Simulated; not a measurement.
# SiI3F: one molecule under many settings

Aim: run SiI3F under a spread of inputs, and see what each costs and gives.

Computed with an electronic-structure code, Gaussian basis. Level: the settings change from run to run.

## (1) The molecule

An earlier PBE0-D4 in a triple-zeta def2 set relaxation fixed the geometry. I takes a core potential in def2 sets; no spin-orbit term is included.

5 atoms, charge 0, spin multiplicity 1.

Atoms are counted from 1 here; the program's logs count them from 0.

Bond lengths: F1–Si2 1.586 Å, Si2–I3 2.415 Å, Si2–I4 2.415 Å, Si2–I5 2.415 Å. Angles: F1–Si2–I3 107.6°, F1–Si2–I4 107.6°, F1–Si2–I5 107.6°, I3–Si2–I4 111.3°, I3–Si2–I5 111.3°, I4–Si2–I5 111.3°.

## (2) B3LYP/def2-SVPD

Options: multiplicity 3, atoms shaken by 0.08 Å, a point charge of 0.50 e beside it.

File in.yaml:

```yaml
crystal:
  periodic: [false, false, false]
  atoms:
    - {symbol: F, position_ang: [-0.565963, 0.005765, 1.506790]}
    - {symbol: Si, position_ang: [-0.225448, -0.085806, 0.037199]}
    - {symbol: I, position_ang: [1.737641, -1.592924, 0.020359]}
    - {symbol: I, position_ang: [-1.822527, -0.577373, -1.427936]}
    - {symbol: I, position_ang: [0.815627, 2.176705, -0.499041]}
basis:
  gaussian: {orbitals: def2-SVPD, point_charges: [{charge: 0.50, position_ang: [6.085, -0.349, 0.193]}]}
magnetization: {spin_polarized: true, initial_magnetization: 2}
hamiltonian: {xc: {name: B3LYP}}
```

Command:

```sh
dft run in.yaml --threads 4 --pin off --events-out ev --progress --plain --max-ram 11315MiB
```

What it wrote:

```text
Functional definition: B3LYP
  name "B3LYP"
  cite "Stephens, Devlin, Chabalowski & Frisch, J. Phys. Chem. 98, 11623 (1994) doi:10.1021/j100096a001"
  cite "Becke, Phys. Rev. A 38, 3098 (1988) doi:10.1103/PhysRevA.38.3098"
  cite "Lee, Yang & Parr, Phys. Rev. B 37, 785 (1988) doi:10.1103/PhysRevB.37.785"
  cite "Vosko, Wilk & Nusair, Can. J. Phys. 58, 1200 (1980) doi:10.1139/p80-159"
  parameter a0 = 0.2
  parameter ax = 0.72
  parameter ac = 0.81
  exchange = (1 - a0 - ax)*slater_x + ax*b88_x + a0*exact_x
  correlation = (1 - ac)*vwn_rpa_c + ac*lyp_c
1777 factors; integrals over basis functions are off by at most 1.9e-4 eV
mean field evaluation 1: about -34898.3674 eV, gradient 2.5e1 eV
mean field evaluation 2: about -34891.1152 eV, gradient 4.8e1 eV
mean field evaluation 4: about -34900.5074 eV, gradient 5.1e0 eV
mean field evaluation 8: about -34900.8035 eV, gradient 2.4e-1 eV
mean field evaluation 16: about -34900.8188 eV, gradient 4.7e-2 eV
mean field evaluation 32: about -34900.8193 eV, gradient 1.1e-4 eV
mean field evaluation 64: about -34900.2633 eV, gradient 3.7e0 eV
mean field -34900.81932811 eV, -1282.5814536830 hartree, gradient 7.8e-6 eV, S^2 2.004576; 8 other end points of the search recorded, 0 dependent functions left out
reference -34900.81960980 eV, -1282.5814640348 hartree; 50, 48 occupied and 102, 104 virtual orbitals, 1777 factors
Total energy: -34900.81960980 eV, -1282.5814640348 hartree
```

Run time: 23 s. Hardware: 4 threads of Arm Neoverse V1, shared host; peak memory 0.84 GiB.

⟨S²⟩ 2.005.

## (3) PBEsol/def2-TZVPD

This run has atoms shaken by 0.03 Å.

File in.yaml:

```yaml
crystal:
  periodic: [false, false, false]
  atoms:
    - {symbol: F, position_ang: [-0.678486, -0.030499, 1.592938]}
    - {symbol: Si, position_ang: [0.003277, -0.029571, 0.062657]}
    - {symbol: I, position_ang: [1.719885, -1.659424, 0.016815]}
    - {symbol: I, position_ang: [-1.798191, -0.596422, -1.502327]}
    - {symbol: I, position_ang: [0.872748, 2.194702, -0.336584]}
basis:
  gaussian: {orbitals: def2-TZVPD}
hamiltonian: {xc: {name: PBEsol}}
output: {forces: true}
```

The command is unchanged.

What it wrote, cut to the lines that bear on the results:

```text
Functional definition: PBEsol
  name "PBEsol"
  cite "Perdew et al., Phys. Rev. Lett. 100, 136406 (2008) doi:10.1103/PhysRevLett.100.136406"
  cite "Perdew, Burke & Ernzerhof, Phys. Rev. Lett. 77, 3865 (1996) doi:10.1103/PhysRevLett.77.3865"
  parent pbesol
[...]
1714 factors; their error is unknown
[...]
mean field -34851.69090875 eV, -1280.7760175721 hartree, gradient 6.6e-5 eV, S^2 0.000000; 0 other end points of the search recorded, 0 dependent functions left out
[...]
reference -34851.69096506 eV, -1280.7760196412 hartree; 49, 49 occupied and 211, 211 virtual orbitals, 1714 factors
Total energy: -34851.69096506 eV, -1280.7760196412 hartree
Atom 0 at    -0.678486    -0.030499     1.592938 Å, force     0.784187     0.005298    -1.723508 eV/Å
Atom 1 at     0.003277    -0.029571     0.062657 Å, force    -1.414778     0.347298     1.423231 eV/Å
Atom 2 at     1.719885    -1.659424     0.016815 Å, force     0.425530    -0.415996     0.027377 eV/Å
Atom 3 at    -1.798191    -0.596422    -1.502327 Å, force     0.258128     0.110839     0.247688 eV/Å
Atom 4 at     0.872748     2.194702    -0.336584 Å, force    -0.053067    -0.047439     0.025212 eV/Å
Dipole moment:     0.171833    -0.027272    -0.218827 e Å
```

Run time: 5.5 s. Hardware: 4 threads of Arm Neoverse V1, shared host.

Largest force 2.037 eV/Å, dipole 1.34 D.

## (4) r2SCAN/def2-TZVP

File in.yaml:

```yaml
crystal:
  periodic: [false, false, false]
  atoms:
    - {symbol: F, position_ang: [-0.684015, -0.023941, 1.550771]}
    - {symbol: Si, position_ang: [-0.038992, -0.015394, 0.101740]}
    - {symbol: I, position_ang: [1.721819, -1.667327, 0.077422]}
    - {symbol: I, position_ang: [-1.781517, -0.568030, -1.475655]}
    - {symbol: I, position_ang: [0.832606, 2.200990, -0.295677]}
basis:
  gaussian: {orbitals: def2-TZVP}
hamiltonian: {xc: {name: r2SCAN}}
```

Same command.

What it wrote:

```text
Functional definition: r2SCAN
  name "r2SCAN"
  cite "Furness, Kaplan, Ning, Perdew & Sun, J. Phys. Chem. Lett. 11, 8208 (2020) doi:10.1021/acs.jpclett.0c02405"
  cite "Furness, Kaplan, Ning, Perdew & Sun, J. Phys. Chem. Lett. 11, 9248 (2020) doi:10.1021/acs.jpclett.0c03077"
  parent r2scan
  parameter k0 = 0.174
  parameter k1 = 0.065
  parameter a1 = 4.9479
  exchange = r2scan_x(k0 = k0, k1 = k1, a1 = a1)
  correlation = r2scan_c
1509 factors; their error is unknown
mean field evaluation 1: about -34910.3685 eV, gradient 3.5e1 eV
mean field evaluation 2: about -34903.7627 eV, gradient 7.5e1 eV
mean field evaluation 4: about -34912.1083 eV, gradient 2.3e0 eV
mean field evaluation 8: about -34912.1136 eV, gradient 1.4e-1 eV
mean field evaluation 16: about -34912.0911 eV, gradient 1.4e-4 eV
mean field -34912.09107340 eV, -1282.9956826824 hartree, gradient 2.8e-5 eV, S^2 0.000000; 0 other end points of the search recorded, 0 dependent functions left out
reference -34912.09108421 eV, -1282.9956830794 hartree; 49, 49 occupied and 169, 169 virtual orbitals, 1509 factors
Total energy: -34912.09108421 eV, -1282.9956830794 hartree
```

Run time: 6 s. Hardware: 4 threads of Arm Neoverse V1, shared host.

## (5) r2SCANh/def2-mTZVPP

Set apart from the defaults: D4 dispersion.

in.yaml, as its differences from that of step 4:

```diff
@@ -9,3 +9,4 @@
 basis:
-  gaussian: {orbitals: def2-TZVP}
-hamiltonian: {xc: {name: r2SCAN}}
+  gaussian: {orbitals: def2-mTZVPP}
+hamiltonian: {xc: {name: r2SCANh}, dispersion: d4}
+output: {forces: true}
```

Same command.

What it wrote, cut to the lines that bear on the results:

```text
Functional definition: r2SCANh
  name "r2SCANh"
  cite "Bursch, Neugebauer, Ehlert & Grimme, J. Chem. Phys. 156, 134105 (2022) doi:10.1063/5.0086040"
  cite "Furness, Kaplan, Ning, Perdew & Sun, J. Phys. Chem. Lett. 11, 8208 (2020) doi:10.1021/acs.jpclett.0c02405"
  cite "Furness, Kaplan, Ning, Perdew & Sun, J. Phys. Chem. Lett. 11, 9248 (2020) doi:10.1021/acs.jpclett.0c03077"
  parent r2scan
[...]
1335 factors; their error is unknown
[...]
mean field -34903.65947777 eV, -1282.6858272578 hartree, gradient 2.3e-5 eV, S^2 0.000000; 0 other end points of the search recorded, 0 dependent functions left out
[...]
reference -34903.65948773 eV, -1282.6858276238 hartree; 49, 49 occupied and 110, 110 virtual orbitals, 1335 factors
Total energy: -34903.73279992 eV, -1282.6885217973 hartree
Atom 0 at    -0.684015    -0.023941     1.550771 Å, force    -0.039193    -0.000511     0.088037 eV/Å
Atom 1 at    -0.038992    -0.015394     0.101740 Å, force    -0.016428     0.000246     0.035878 eV/Å
Atom 2 at     1.721819    -1.667327     0.077422 Å, force     0.137648    -0.134554     0.010775 eV/Å
Atom 3 at    -1.781517    -0.568030    -1.475655 Å, force    -0.147212    -0.045089    -0.115288 eV/Å
Atom 4 at     0.832606     2.200990    -0.295677 Å, force     0.065185     0.179907    -0.019403 eV/Å
Dipole moment:     0.076512     0.001009    -0.171879 e Å
```

Run time: 7 s. Hardware: 4 threads of Arm Neoverse V1, shared host; peak memory 0.56 GiB.

Largest force 0.193 eV/Å, dipole 0.90 D.

## (6) wB97X/def2-SVP

This run has a grid of angular degree 47.

in.yaml, as its differences from that of step 5:

```diff
@@ -9,4 +9,3 @@
 basis:
-  gaussian: {orbitals: def2-mTZVPP}
-hamiltonian: {xc: {name: r2SCANh}, dispersion: d4}
-output: {forces: true}
+  gaussian: {orbitals: def2-SVP, final_grid: {core_spheres: 20, valence_spheres: 16, degree: 47}}
+hamiltonian: {xc: {name: wB97X}}
```

The command is unchanged.

What it wrote, cut to the lines that bear on the results:

```text
Functional definition: wB97X
  name "wB97X"
  cite "Chai & Head-Gordon, J. Chem. Phys. 128, 084106 (2008) doi:10.1063/1.2834918"
  cite "Becke, J. Chem. Phys. 107, 8554 (1997) doi:10.1063/1.475007"
[...]
  # The coefficients of nought are those of the uniform gas.
[...]
      + exact_x_lr(omega)
[...]
      + integral(e_c_pw_opposite_spin*poly(b97_u_opposite, 1, cos1, cos2, cos3, cos4))
1297 factors; integrals over basis functions are off by at most 3.7e-4 eV
285 factors; integrals over basis functions are off by at most 4.1e-6 eV
[...]
mean field -34899.99963708 eV, -1282.5513305933 hartree, gradient 1.6e-5 eV, S^2 0.000000; 0 other end points of the search recorded, 0 dependent functions left out
reference -34899.99961049 eV, -1282.5513296163 hartree; 49, 49 occupied and 61, 61 virtual orbitals, 1297 factors
Total energy: -34899.99961049 eV, -1282.5513296163 hartree
```

It took 3.9 s on 4 threads of Arm Neoverse V1, shared host.

## (7) HF/def2-TZVP

Set apart from the defaults: charge +1, multiplicity 2.

in.yaml, as its differences from that of step 6:

```diff
@@ -9,3 +9,6 @@
 basis:
-  gaussian: {orbitals: def2-SVP, final_grid: {core_spheres: 20, valence_spheres: 16, degree: 47}}
-hamiltonian: {xc: {name: wB97X}}
+  gaussian: {orbitals: def2-TZVP}
+total_charge: 1
+magnetization: {spin_polarized: true, initial_magnetization: 1}
+hamiltonian: {xc: {name: HF}}
+output: {forces: true}
```

Same command.

What it wrote, cut to the lines that bear on the results:

```text
Functional definition: HF
  name "HF"
  cite "Fock, Z. Phys. 61, 126 (1930) doi:10.1007/BF01340294"
  parent pbe
[...]
1945 factors; their error is unknown
[...]
mean field -34783.15353560 eV, -1278.2573155650 hartree, gradient 1.8e-6 eV, S^2 0.763153; 6 other end points of the search recorded, 0 dependent functions left out
[...]
reference -34783.15353560 eV, -1278.2573155650 hartree; 49, 48 occupied and 169, 170 virtual orbitals, 1945 factors
Total energy: -34783.15353560 eV, -1278.2573155650 hartree
Atom 0 at    -0.684015    -0.023941     1.550771 Å, force     0.767045     0.561093    -1.333397 eV/Å
Atom 1 at    -0.038992    -0.015394     0.101740 Å, force    -1.659757    -3.181386     1.492382 eV/Å
Atom 2 at     1.721819    -1.667327     0.077422 Å, force     0.054176     0.580969     0.007157 eV/Å
Atom 3 at    -1.781517    -0.568030    -1.475655 Å, force     0.247207     0.520473     0.092826 eV/Å
Atom 4 at     0.832606     2.200990    -0.295677 Å, force     0.591330     1.518851    -0.258967 eV/Å
Dipole moment:     0.394182     1.051244    -0.145163 e Å
```

It took 1.9 min on 4 threads of Arm Neoverse V1, shared host; peak memory 1.7 GiB.

Largest force 3.886 eV/Å, ⟨S²⟩ 0.763.

## (8) B2GP-PLYP/x2c-TZVPPall

Set apart from the defaults: relativity set to scalar.

in.yaml, as its differences from that of step 7:

```diff
@@ -9,6 +9,3 @@
 basis:
-  gaussian: {orbitals: def2-TZVP}
-total_charge: 1
-magnetization: {spin_polarized: true, initial_magnetization: 1}
-hamiltonian: {xc: {name: HF}}
-output: {forces: true}
+  gaussian: {orbitals: x2c-TZVPPall}
+hamiltonian: {xc: {name: B2GP-PLYP}, pseudopotentials: {relativity: scalar}}
```

Same command.

What it wrote, cut to the lines that bear on the results:

```text
Functional definition: B2GP-PLYP
  name "B2GP-PLYP"
  cite "Karton, Tarnopolsky, Lamère, Schatz & Martin, J. Phys. Chem. A 112, 12868 (2008) doi:10.1021/jp801805p"
  cite "Becke, Phys. Rev. A 38, 3098 (1988) doi:10.1103/PhysRevA.38.3098"
  cite "Lee, Yang & Parr, Phys. Rev. B 37, 785 (1988) doi:10.1103/PhysRevB.37.785"
[...]
2263 factors; integrals over basis functions are off by at most 8.6e-4 eV
[...]
mean field -591416.51044265 eV, -21734.1558822584 hartree, gradient 3.3e-6 eV, S^2 0.000000; 0 other end points of the search recorded, 0 dependent functions left out
60 core orbitals not correlated: weight in the atoms' cores, before any rotation towards them, 1.000 or more for the frozen orbitals, at most 0.000 for the correlated occupied ones
reference -591416.51055476 eV, -21734.1558863784 hartree; 31, 31 occupied and 162, 162 virtual orbitals, 2263 factors
second order -56.99909707 eV of doubles, -0.00000000 eV of singles
Total energy: -591437.03022970 eV, -21734.9099705239 hartree
Relativity: scalar
```

Run time: 21 s. Hardware: 4 threads of Arm Neoverse V1, shared host; peak memory 1.2 GiB.

## (9) PBEsol/ANO-RCC-VTZP

Options: a grid of angular degree 47, D3(BJ) dispersion, high accuracy.

in.yaml, as its differences from that of step 8:

```diff
@@ -9,3 +9,4 @@
 basis:
-  gaussian: {orbitals: x2c-TZVPPall}
-hamiltonian: {xc: {name: B2GP-PLYP}, pseudopotentials: {relativity: scalar}}
+  gaussian: {orbitals: ANO-RCC-VTZP, final_grid: {core_spheres: 20, valence_spheres: 16, degree: 47}}
+hamiltonian: {xc: {name: PBEsol}, dispersion: d3bj}
+accuracy: high
```

Same command.

What it wrote:

```text
Functional definition: PBEsol
  name "PBEsol"
  cite "Perdew et al., Phys. Rev. Lett. 100, 136406 (2008) doi:10.1103/PhysRevLett.100.136406"
  cite "Perdew, Burke & Ernzerhof, Phys. Rev. Lett. 77, 3865 (1996) doi:10.1103/PhysRevLett.77.3865"
  parent pbesol
  exchange = pbesol_x
  correlation = pbesol_c
4587 factors; integrals over basis functions are off by at most 5.2e-9 eV
mean field evaluation 1: about -591180.5008 eV, gradient 3.6e1 eV
mean field evaluation 2: about -591169.2013 eV, gradient 9.2e1 eV
mean field evaluation 4: about -591182.5230 eV, gradient 4.2e0 eV
mean field evaluation 8: about -591182.5369 eV, gradient 1.4e-1 eV
mean field evaluation 16: about -591182.5369 eV, gradient 3.5e-6 eV
mean field -591182.53692452 eV, -21725.5575140603 hartree, gradient 3.2e-8 eV, S^2 0.000000; 0 other end points of the search recorded, 0 dependent functions left out
reference -591182.53692965 eV, -21725.5575142487 hartree; 91, 91 occupied and 177, 177 virtual orbitals, 4587 factors
Total energy: -591182.68359463 eV, -21725.5629040872 hartree
Relativity: scalar
```

Run time: 3.3 min. Hardware: 4 threads of Arm Neoverse V1, shared host; peak memory 2.3 GiB.

## (10) All runs side by side

| level | charge | multiplicity | geometry | functions | energy (eV) | time |
| --- | --- | --- | --- | --- | --- | --- |
| B3LYP/def2-SVPD | 0 | 3 | shaken, point charge | 152 | -34900.820 | 23 s |
| PBEsol/def2-TZVPD | 0 | 1 | shaken | 260 | -34851.691 | 5.5 s |
| r2SCAN/def2-TZVP | 0 | 1 | relaxed | 218 | -34912.091 | 6 s |
| r2SCANh/def2-mTZVPP | 0 | 1 | relaxed | 159 | -34903.733 | 7 s |
| wB97X/def2-SVP | 0 | 1 | relaxed | 110 | -34900.000 | 3.9 s |
| HF/def2-TZVP | 1 | 2 | relaxed | 218 | -34783.154 | 1.9 min |
| B2GP-PLYP/x2c-TZVPPall | 0 | 1 | relaxed | 253 | -591437.030 | 21 s |
| PBEsol/ANO-RCC-VTZP | 0 | 1 | relaxed | 268 | -591182.684 | 3.3 min |

## (11) Outcome

```
                                         quantity                         value
                                             runs                             8
                                         quickest         wB97X/def2-SVP, 3.9 s
                                          slowest  PBEsol/ANO-RCC-VTZP, 3.3 min
spread of total energies, same state and geometry                   556537.0 eV
```

In words: PBEsol/ANO-RCC-VTZP took 51 times as long as wB97X/def2-SVP. The jobs differ in tasks and options as well as level. The totals spread over 556537 eV; they can't be compared across methods or bases. Some of these runs are scalar-relativistic and others not, which shifts the totals of all-electron atoms past neon by several eV an atom and more; core potentials, where a basis has them, take the core out of the total altogether. At the PBE0-D4/def2-TZVP geometry and in the same state, the sound runs without point charges leave forces up to 0.19 eV/Å (r2SCANh/def2-mTZVPP), against 2.0 eV/Å where the atoms were moved.
